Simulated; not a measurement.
# InP3: a frozen normal mode, part 2 of 2

This session takes InP3 and sets out to freeze in mode 4 at growing amplitude.

DFT r2SCAN, scalar-relativistic, plane waves, PAW.

### Step 10. Point x = 0.100 Å

Input file input.yaml:

```yaml
crystal:
  lattice:
    - [3.7414989631, 2.1601554335, 3.3692519481]
    - [-3.7414989631, 2.1601554335, 3.3692519481]
    - [0.0, -4.320310867, 3.3692519481]
  atoms:
    - { symbol: In, position: [0.2625365109, 0.2625365109, 0.2856829935] }
    - { symbol: In, position: [0.7374634891, 0.7374634891, 0.7143170065] }
    - { symbol: P, position: [0.7972526526, 0.2490831442, 0.798523375] }
    - { symbol: P, position: [0.7990921223, 0.7990921223, 0.2359267615] }
    - { symbol: P, position: [0.2490831442, 0.7972526526, 0.798523375] }
    - { symbol: P, position: [0.2027473474, 0.7509168558, 0.201476625] }
    - { symbol: P, position: [0.7509168558, 0.2027473474, 0.201476625] }
    - { symbol: P, position: [0.2009078777, 0.2009078777, 0.7640732385] }
basis:
  ecutwfc: 500
kpoints:
  mp_grid: { grid: [6, 6, 6] }
hamiltonian:
  xc: r2scan
scf:
  occupations: { method: gaussian, width: 0.15 }
output:
  forces: true
  stress: true
  eigenvalues: true
```

Command:

```bash
> dft run input.yaml --threads 2 --pin off --max-ram 5120MiB --backend cpu --events-out ev --progress --plain --runs-dir out
```

Log, shortened:

```text
[...]
SCF converged after 7 iterations
Free energy (F): -15779.759979 eV
[...]
E sigma→0 (E₀):  -15779.752587 eV
Entropy (-TS):   -0.014785 eV (-1.848 meV/atom)
Fermi energy:    7.922171 eV
[...]
--- Forces (eV/Å), atoms counted from 1 ---
  atom   1  In     0.00000000     0.26403537    -0.00660879
  atom   2  In     0.00000000    -0.26403537     0.00660879
  atom   3  P      0.01630495    -0.00024946     0.00470860
  atom   4  P      0.00000000    -0.01406602     0.02079255
  atom   5  P     -0.01630495    -0.00024946     0.00470860
  atom   6  P     -0.01630495     0.00024946    -0.00470860
  atom   7  P      0.01630495     0.00024946    -0.00470860
  atom   8  P      0.00000000     0.01406602    -0.02079255
[...]
--- Stress (GPa, compression-positive) ---
       -0.639353       0.000000       0.000000
        0.000000       0.684252      -0.388519
        0.000000      -0.388518      -0.051296
  P = ⅓ Tr σ = -0.0021 GPa (-0.021 kbar)
--- Band table (eV; the first three rows and the last of 68) ---
[...]
```

It took 30 s on 2 threads of Arm Neoverse V1, shared host; peak memory 0.87 GiB.

### Step 11. At x = -0.050 Å

Input file input.yaml:

```yaml
crystal:
  lattice:
    - [3.7414989631, 2.1601554335, 3.3692519481]
    - [-3.7414989631, 2.1601554335, 3.3692519481]
    - [0.0, -4.320310867, 3.3692519481]
  atoms:
    - { symbol: In, position: [0.2741097522, 0.2741097522, 0.2625365109] }
    - { symbol: In, position: [0.7258902478, 0.7258902478, 0.7374634891] }
    - { symbol: P, position: [0.7988077486, 0.2425049529, 0.7981723874] }
    - { symbol: P, position: [0.7978880138, 0.7978880138, 0.2490831442] }
    - { symbol: P, position: [0.2425049529, 0.7988077486, 0.7981723874] }
    - { symbol: P, position: [0.2011922514, 0.7574950471, 0.2018276126] }
    - { symbol: P, position: [0.7574950471, 0.2011922514, 0.2018276126] }
    - { symbol: P, position: [0.2021119862, 0.2021119862, 0.7509168558] }
basis:
  ecutwfc: 500
kpoints:
  mp_grid: { grid: [6, 6, 6] }
hamiltonian:
  xc: r2scan
scf:
  occupations: { method: gaussian, width: 0.15 }
output:
  forces: true
  stress: true
  eigenvalues: true
  write_density: true
  write_potential: true
  elf: true
  volumetric_format: npy
```

Command:

```bash
> dft run input.yaml --threads 2 --pin off --max-ram 5120MiB --backend cpu --events-out ev --progress --plain --runs-dir out
```

Log, shortened:

```text
Warning: RAYON_NUM_THREADS=2 ignored (pool sized by the plan → 2); use --threads N
[...]
[... 4 set-up lines as earlier in the session ...]
[...]
Crystal: 8 atoms, lattice volume = 163.386 Å³
Basis set: ecut = 500 eV, 4123 PW (Γ), exchange–correlation on 160×160×160 points (64 copies of the dense FFT grid, shifted against one another)
Bands: 36, of which v1, the nominal top of the filled ones, is band 28 counted from 1 (27 counted from 0)
[... 2 set-up lines as earlier in the session ...]
k-points: 68 of 216
[...]
SCF converged after 7 iterations
Free energy (F): -15779.780989 eV
[...]
E sigma→0 (E₀):  -15779.773584 eV
Entropy (-TS):   -0.014811 eV (-1.851 meV/atom)
Fermi energy:    7.920723 eV
[...]
--- Forces (eV/Å), atoms counted from 1 ---
  atom   1  In     0.00000000    -0.11788417     0.00453950
  atom   2  In     0.00000000     0.11788417    -0.00453950
  atom   3  P     -0.00616826     0.00323277     0.01464675
  atom   4  P      0.00000000     0.01685901     0.00085357
  atom   5  P      0.00616826     0.00323277     0.01464675
  atom   6  P      0.00616826    -0.00323277    -0.01464675
  atom   7  P     -0.00616826    -0.00323277    -0.01464675
  atom   8  P      0.00000000    -0.01685901    -0.00085357
[...]
--- Stress (GPa, compression-positive) ---
        0.301340       0.000000       0.000000
        0.000000      -0.294548       0.164839
        0.000000       0.164839      -0.036612
  P = ⅓ Tr σ = -0.0099 GPa (-0.099 kbar)
--- Band table (eV; the first three rows and the last of 68) ---
[...]
```

Wall time 39 s (2 threads of Arm Neoverse V1, shared host); peak memory 0.86 GiB.

The maps below are laid out on this run's own conventional cell (a, b, c = 8.005, 7.483, 5.479 Å).

Density in a lattice plane of the grid's cell (edges 8.00 and 5.48 Å, at 0.000 of the third edge), which holds In and P.

Ten even steps from ' ' (0.02 e/Å³) to '@' (10.80 e/Å³):
```
                                                
            ..::..                              
          --##%%==                              
          ==@@@@==                              
          ..----..                              
                                                
                                                
                                                
                                ..----..        
                                ==@@@@==        
                                ==%%##--        
                                ..::..          
                                                
                                                
```
Columns run along the first of these edges and rows up along the second, over one cell in 24 and 14 even steps from the bottom left corner. Atoms in the plane (fractional): In at (0.27, 0.74), In at (0.73, 0.26), P at (0.80, 0.75), P at (0.20, 0.25).

ELF in the same plane.

Ten even steps from ' ' (0.00) to '@' (0.94):
```
      ......::::::::..        ::**%%@@@@##++--..
..    ....::::..::::::..      ==@@@@@@##++**++--
........::..      ::::..    ..**@@@@==    ==**==
........::        ::::..    ..**@@@@::    ==++--
    ....::::  ..::::....    ..**%%@@@@%%##**==::
    ..::::::::::::....        ==##@@@@@@%%**--  
    ..==++++++==--::          ::--==++++++==..  
    --**%%@@@@@@##==        ....::::::::::::..  
  ::==**##%%@@@@%%**..    ....::::..  ::::....  
..--++==    ::@@@@**..    ..::::        ::......
..==**==    ==@@@@**..    ..::::      ..::......
..--++**++##@@@@@@==      ..::::::..::::....    
  ..--++##@@@@%%**::        ..::::::::......    
      ::==++++--::..          ..::--++++==::    
```
Columns run along the first of these edges and rows up along the second, over one cell in 24 and 14 even steps from the bottom left corner. Atoms in the plane (fractional): In at (0.27, 0.74), In at (0.73, 0.26), P at (0.80, 0.75), P at (0.20, 0.25).

Both are smooth fields of the valence electrons: close to the nuclei they are not physical.

Maxima of ELF outside the ion cores: 0.94 in the shell around P, 0.9 Å from P; 0.93 on the P–In line, 0.9 Å from P; 0.90 on the P–P line, 1.1 Å from P.

### Step 12. At x = 0.175 Å

Input file input.yaml:

```yaml
crystal:
  lattice:
    - [3.7414989631, 2.1601554335, 3.3692519481]
    - [-3.7414989631, 2.1601554335, 3.3692519481]
    - [0.0, -4.320310867, 3.3692519481]
  atoms:
    - { symbol: In, position: [0.2567498903, 0.2567498903, 0.2972562347] }
    - { symbol: In, position: [0.7432501097, 0.7432501097, 0.7027437653] }
    - { symbol: P, position: [0.7964751046, 0.2523722398, 0.7986988688] }
    - { symbol: P, position: [0.7996941765, 0.7996941765, 0.2293485702] }
    - { symbol: P, position: [0.2523722398, 0.7964751046, 0.7986988688] }
    - { symbol: P, position: [0.2035248954, 0.7476277602, 0.2013011312] }
    - { symbol: P, position: [0.7476277602, 0.2035248954, 0.2013011312] }
    - { symbol: P, position: [0.2003058235, 0.2003058235, 0.7706514298] }
basis:
  ecutwfc: 500
kpoints:
  mp_grid: { grid: [6, 6, 6] }
hamiltonian:
  xc: r2scan
scf:
  occupations: { method: gaussian, width: 0.15 }
output:
  forces: true
  stress: true
  eigenvalues: true
```

Command:

```bash
> dft run input.yaml --threads 2 --pin off --max-ram 5120MiB --backend cpu --events-out ev --progress --plain --runs-dir out
```

Log, shortened:

```text
Warning: RAYON_NUM_THREADS=2 ignored (pool sized by the plan → 2); use --threads N
[...]
[... 4 set-up lines as earlier in the session ...]
[...]
Crystal: 8 atoms, lattice volume = 163.386 Å³
Basis set: ecut = 500 eV, 4123 PW (Γ), exchange–correlation on 160×160×160 points (64 copies of the dense FFT grid, shifted against one another)
Bands: 36, of which v1, the nominal top of the filled ones, is band 28 counted from 1 (27 counted from 0)
[... 2 set-up lines as earlier in the session ...]
k-points: 68 of 216
[...]
SCF converged after 7 iterations
Free energy (F): -15779.701031 eV
[...]
E sigma→0 (E₀):  -15779.693679 eV
Entropy (-TS):   -0.014705 eV (-1.838 meV/atom)
Fermi energy:    7.926368 eV
[...]
--- Forces (eV/Å), atoms counted from 1 ---
  atom   1  In     0.00000000     0.48876142    -0.03829032
  atom   2  In     0.00000000    -0.48876142     0.03829032
  atom   3  P      0.03299503     0.00404118     0.00403918
  atom   4  P      0.00000000    -0.00610020     0.02096548
  atom   5  P     -0.03299503     0.00404118     0.00403918
  atom   6  P     -0.03299503    -0.00404118    -0.00403918
  atom   7  P      0.03299503    -0.00404118    -0.00403918
  atom   8  P      0.00000000     0.00610020    -0.02096548
[...]
--- Stress (GPa, compression-positive) ---
       -1.131068       0.000000       0.000000
        0.000000       1.285070      -0.725820
        0.000000      -0.725820      -0.088293
  P = ⅓ Tr σ = 0.0219 GPa (0.219 kbar)
--- Band table (eV; the first three rows and the last of 68) ---
[...]
```

It took 31 s on 2 threads of Arm Neoverse V1, shared host; peak memory 0.87 GiB.

### Step 13. Results of the scan

The scan, with free energies counted from the undisturbed cell:

| x (Å) | ΔE (meV/cell) | force along the mode (eV/Å) | pressure (GPa) |
| --- | --- | --- | --- |
| -0.200 | 101.5 | 0.990 | 0.0 |
| -0.150 | 57.8 | 0.756 | 0.0 |
| -0.100 | 26.0 | 0.514 | 0.0 |
| -0.050 | 6.6 | 0.262 | 0.0 |
| 0.000 | 0.0 | 0.000 | 0.0 |
| 0.050 | 6.8 | -0.274 | 0.0 |
| 0.100 | 27.6 | -0.561 | 0.0 |
| 0.150 | 63.1 | -0.861 | 0.0 |
| 0.175 | 86.6 | -1.017 | 0.0 |
| 0.200 | 114.0 | -1.176 | 0.0 |

### Step 14. Summary of results

This closing draws on all 2 parts.

| quantity | value |
| --- | --- |
| harmonic wavenumber of the mode | 76 cm⁻¹ |
| the same from the force at an amplitude of 0.050 Å | 76 cm⁻¹ |

What this shows: The force at the smallest amplitude gives 76 cm⁻¹ against 76 cm⁻¹ from the phonon run, so the curve is close to a parabola there. No sampled point lies below the undisturbed cell.
